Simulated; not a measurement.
# CH7AlOSi: a spread of methods and bases

How do the results and run time of CH7AlOSi respond when the settings are drawn wide?

Computed with an electronic-structure code, Gaussian basis. Level: the settings change from run to run.

### 1 The geometry

An earlier PBE0-D4 in a triple-zeta def2 set relaxation fixed the geometry.

SMILES `O[CH]([AlH2])[SiH3]`, 11 atoms, charge 0, spin multiplicity 1.

Atoms are counted from 1 here; the program's logs count them from 0.

Bond lengths: O1–C2 1.437 Å, O1–H5 0.961 Å, C2–Al3 1.965 Å, C2–Si4 1.884 Å, C2–H6 1.105 Å, Al3–H7 1.584 Å, Al3–H8 1.592 Å, Si4–H9 1.486 Å, Si4–H10 1.490 Å, Si4–H11 1.491 Å. Angles: C2–O1–H5 109.5°, O1–C2–Al3 114.7°, O1–C2–Si4 107.3°, O1–C2–H6 110.2°, Al3–C2–Si4 110.8°, Al3–C2–H6 107.8°, Si4–C2–H6 105.8°, C2–Al3–H7 122.4°, C2–Al3–H8 114.7°, H7–Al3–H8 122.8°, C2–Si4–H9 111.5°, C2–Si4–H10 108.8°, C2–Si4–H11 110.4°, H9–Si4–H10 109.5°, H9–Si4–H11 108.4°, H10–Si4–H11 108.2°.

### 2 PBEsol/6-31G*

Set apart from the defaults: multiplicity 3, D3(BJ) with three-body dispersion.

Contents of in.yaml:

```yaml
crystal:
  periodic: [false, false, false]
  atoms:
    - {symbol: O, position_ang: [-0.904645, 0.967002, 1.214295]}
    - {symbol: C, position_ang: [-0.049159, 0.628802, 0.110458]}
    - {symbol: Al, position_ang: [1.632302, -0.253671, 0.615862]}
    - {symbol: Si, position_ang: [-1.048244, -0.458187, -1.060036]}
    - {symbol: H, position_ang: [-0.391809, 0.977839, 2.026478]}
    - {symbol: H, position_ang: [0.205640, 1.536644, -0.465959]}
    - {symbol: H, position_ang: [2.675890, -0.772485, -0.457347]}
    - {symbol: H, position_ang: [1.868041, -0.389063, 2.184630]}
    - {symbol: H, position_ang: [-2.381090, 0.133424, -1.347077]}
    - {symbol: H, position_ang: [-0.289984, -0.615922, -2.332726]}
    - {symbol: H, position_ang: [-1.251640, -1.811285, -0.467776]}
basis:
  gaussian: {orbitals: "6-31G*"}
magnetization: {spin_polarized: true, initial_magnetization: 2}
hamiltonian: {xc: {name: PBEsol}, dispersion: d3bjatm}
output: {forces: true}
```

On the command line:

```
> dft run in.yaml --threads 2 --pin off --events-out ev --progress --plain --max-ram 4352MiB
```

What it wrote, shortened:

```text
Functional definition: PBEsol
  name "PBEsol"
  cite "Perdew et al., Phys. Rev. Lett. 100, 136406 (2008) doi:10.1103/PhysRevLett.100.136406"
  cite "Perdew, Burke & Ernzerhof, Phys. Rev. Lett. 77, 3865 (1996) doi:10.1103/PhysRevLett.77.3865"
  parent pbesol
[...]
1028 factors; their error is unknown
[...]
mean field -17614.51161541 eV, -647.3213623215 hartree, gradient 2.8e-5 eV, S^2 2.003002; 8 other end points of the search recorded, 0 dependent functions left out
[...]
reference -17614.51166943 eV, -647.3213643066 hartree; 25, 23 occupied and 57, 59 virtual orbitals, 1028 factors
Total energy: -17614.60604085 eV, -647.3248323923 hartree
Atom 0 at    -0.904645     0.967002     1.214295 Å, force     0.584894    -1.200209    -1.826310 eV/Å
Atom 1 at    -0.049159     0.628802     0.110458 Å, force    -3.774144     1.739036    -0.029435 eV/Å
Atom 2 at     1.632302    -0.253671     0.615862 Å, force     1.886496    -1.072476     0.835870 eV/Å
Atom 3 at    -1.048244    -0.458187    -1.060036 Å, force     0.333937    -1.166690    -0.080006 eV/Å
Atom 4 at    -0.391809     0.977839     2.026478 Å, force     0.759048     0.642885     1.133437 eV/Å
Atom 5 at     0.205640     1.536644    -0.465959 Å, force     0.939109     0.429449     0.341788 eV/Å
Atom 6 at     2.675890    -0.772485    -0.457347 Å, force    -0.001028     0.090634    -0.686281 eV/Å
Atom 7 at     1.868041    -0.389063     2.184630 Å, force    -0.409517     0.133762     0.372575 eV/Å
Atom 8 at    -2.381090     0.133424    -1.347077 Å, force    -0.362145     0.405134    -0.021904 eV/Å
Atom 9 at    -0.289984    -0.615922    -2.332726 Å, force     0.127057     0.096294    -0.157333 eV/Å
Atom 10 at    -1.251640    -1.811285    -0.467776 Å, force    -0.083707    -0.097818     0.117599 eV/Å
Dipole moment:    -0.543451     0.353257    -0.137114 e Å
```

Wall time 3.6 s (2 threads of Intel Xeon 6975P-C, shared host).

Largest force 4.156 eV/Å, dipole 3.18 D, ⟨S²⟩ 2.003.

### 3 wB97/def2-TZVP

Set apart from the defaults: charge +1, multiplicity 2, atoms shaken by 0.15 Å, a grid of angular degree 47.

Contents of in.yaml:

```yaml
crystal:
  periodic: [false, false, false]
  atoms:
    - {symbol: O, position_ang: [-1.087582, 1.193861, 1.346912]}
    - {symbol: C, position_ang: [-0.190264, 0.717487, 0.124224]}
    - {symbol: Al, position_ang: [1.655687, -0.009695, 0.591019]}
    - {symbol: Si, position_ang: [-0.957884, -0.328297, -0.886151]}
    - {symbol: H, position_ang: [-0.319090, 1.037523, 1.845772]}
    - {symbol: H, position_ang: [0.082522, 1.395790, -0.368010]}
    - {symbol: H, position_ang: [2.685417, -0.843788, -0.657052]}
    - {symbol: H, position_ang: [1.936174, -0.335065, 2.180558]}
    - {symbol: H, position_ang: [-2.308455, 0.258370, -1.170490]}
    - {symbol: H, position_ang: [-0.026504, -0.912225, -2.170624]}
    - {symbol: H, position_ang: [-1.065582, -1.936703, -0.523595]}
basis:
  gaussian: {orbitals: def2-TZVP, final_grid: {core_spheres: 20, valence_spheres: 16, degree: 47}}
total_charge: 1
magnetization: {spin_polarized: true, initial_magnetization: 1}
hamiltonian: {xc: {name: wB97}}
output: {forces: true}
```

Same command.

What it wrote, shortened:

```text
Functional definition: wB97
  name "wB97"
  cite "Chai & Head-Gordon, J. Chem. Phys. 128, 084106 (2008) doi:10.1063/1.2834918"
  cite "Becke, J. Chem. Phys. 107, 8554 (1997) doi:10.1063/1.475007"
[...]
  # The coefficients of nought are those of the uniform gas.
[...]
      + integral(e_c_pw_opposite_spin*poly(b97_u_opposite, 1, cos1, cos2, cos3, cos4))
1150 factors; their error is unknown
448 factors; integrals over basis functions are off by at most 2.3e-5 eV
[...]
mean field -17657.94585497 eV, -648.9175411846 hartree, gradient 1.1e-5 eV, S^2 0.766582; 6 other end points of the search recorded, 0 dependent functions left out
[...]
reference -17657.94584172 eV, -648.9175406976 hartree; 24, 23 occupied and 154, 155 virtual orbitals, 1150 factors
Total energy: -17657.94584172 eV, -648.9175406976 hartree
Atom 0 at    -1.087582     1.193861     1.346912 Å, force     1.506967    -1.314513    -4.754236 eV/Å
Atom 1 at    -0.190264     0.717487     0.124224 Å, force    -4.067150    -5.463753    11.750855 eV/Å
Atom 2 at     1.655687    -0.009695     0.591019 Å, force     2.436856    -2.393727     0.136147 eV/Å
Atom 3 at    -0.957884    -0.328297    -0.886151 Å, force    -2.708861    -6.866312    -5.324223 eV/Å
Atom 4 at    -0.319090     1.037523     1.845772 Å, force     0.953391     0.224412     3.127659 eV/Å
Atom 5 at     0.082522     1.395790    -0.368010 Å, force     4.893902    11.350416    -6.995008 eV/Å
Atom 6 at     2.685417    -0.843788    -0.657052 Å, force    -1.546626     1.391822     1.161497 eV/Å
Atom 7 at     1.936174    -0.335065     2.180558 Å, force    -0.439662     0.665032    -0.912419 eV/Å
Atom 8 at    -2.308455     0.258370    -1.170490 Å, force     0.099976    -0.387784     0.210761 eV/Å
Atom 9 at    -0.026504    -0.912225    -2.170624 Å, force    -0.986374     1.279606     1.571479 eV/Å
Atom 10 at    -1.065582    -1.936703    -0.523595 Å, force    -0.142419     1.514802     0.027489 eV/Å
Dipole moment:     0.460889    -0.079548    -0.318765 e Å
```

It took 20 s on 2 threads of Intel Xeon 6975P-C, shared host; peak memory 0.66 GiB.

Largest force 14.203 eV/Å, ⟨S²⟩ 0.767.

### 4 BCCD(T)/def2-mTZVPP

Options: charge +1, multiplicity 2, restricted open-shell orbitals, atoms shaken by 0.03 Å.

Contents of in.yaml:

```yaml
crystal:
  periodic: [false, false, false]
  atoms:
    - {symbol: O, position_ang: [-0.888221, 0.985978, 1.181062]}
    - {symbol: C, position_ang: [-0.042066, 0.681702, 0.100125]}
    - {symbol: Al, position_ang: [1.623386, -0.220289, 0.625036]}
    - {symbol: Si, position_ang: [-1.083134, -0.480607, -1.075235]}
    - {symbol: H, position_ang: [-0.405522, 0.969782, 2.046701]}
    - {symbol: H, position_ang: [0.155643, 1.541504, -0.469002]}
    - {symbol: H, position_ang: [2.650801, -0.806005, -0.446329]}
    - {symbol: H, position_ang: [1.884980, -0.418324, 2.134397]}
    - {symbol: H, position_ang: [-2.355568, 0.165201, -1.334534]}
    - {symbol: H, position_ang: [-0.300349, -0.610980, -2.351500]}
    - {symbol: H, position_ang: [-1.295473, -1.803350, -0.446619]}
basis:
  gaussian: {orbitals: def2-mTZVPP}
total_charge: 1
magnetization: {spin_polarized: false, initial_magnetization: 1}
hamiltonian: {xc: {name: HF}}
correlation: {method: bccd_t}
```

Same command.

What it wrote, shortened:

```text
Functional definition: HF
  name "HF"
  cite "Fock, Z. Phys. 61, 126 (1930) doi:10.1007/BF01340294"
  parent pbe
[...]
1177 factors; integrals over basis functions are off by at most 1.8e-3 eV
[...]
mean field -17614.83746244 eV, -647.3333369791 hartree, gradient 1.5e-6 eV, S^2 0.750000; 9 other end points of the search recorded, 0 dependent functions left out
[...]
determinant -17614.83746244 eV, -647.3333369791 hartree, with singles and doubles -17630.05042105 eV, -647.8924028964 hartree
determinant -17614.49958624 eV, -647.3209202576 hartree, with singles and doubles -17629.63557308 eV, -647.8771575146 hartree
determinant -17614.40090894 eV, -647.3172939337 hartree, with singles and doubles -17629.85124515 eV, -647.8850833168 hartree
determinant -17614.83746244 eV, -647.3333369791 hartree, with singles and doubles -17629.99427614 eV, -647.8903396088 hartree
determinant -17614.49958624 eV, -647.3209202576 hartree, with singles and doubles -17629.51315906 eV, -647.8726588821 hartree
determinant -17614.40090894 eV, -647.3172939337 hartree, with singles and doubles -17629.93151283 eV, -647.8880330996 hartree
12 core orbitals not correlated: weight in the atoms' cores, before any rotation towards them, 1.000 or more for the frozen orbitals, at most 0.000 for the correlated occupied ones
reference -17614.83746244 eV, -647.3333369791 hartree; 12, 11 occupied and 103, 104 virtual orbitals, 1177 factors
second order -13.70887363 eV of doubles, -0.07736810 eV of singles
cycle   1  -15.10760792 eV  change    4.9e-2 eV  update   2.1e-2
[...]
cycle  16  -15.11586428 eV  change    5.8e-6 eV  update   1.7e-5
perturbative correction -0.54450921 eV, -0.0200103445 hartree
Total energy: -17630.49783594 eV, -647.9088450901 hartree
```

It took 2 min on 2 threads of Intel Xeon 6975P-C, shared host; peak memory 2.1 GiB.

(Part 1 of 2 ends here.)
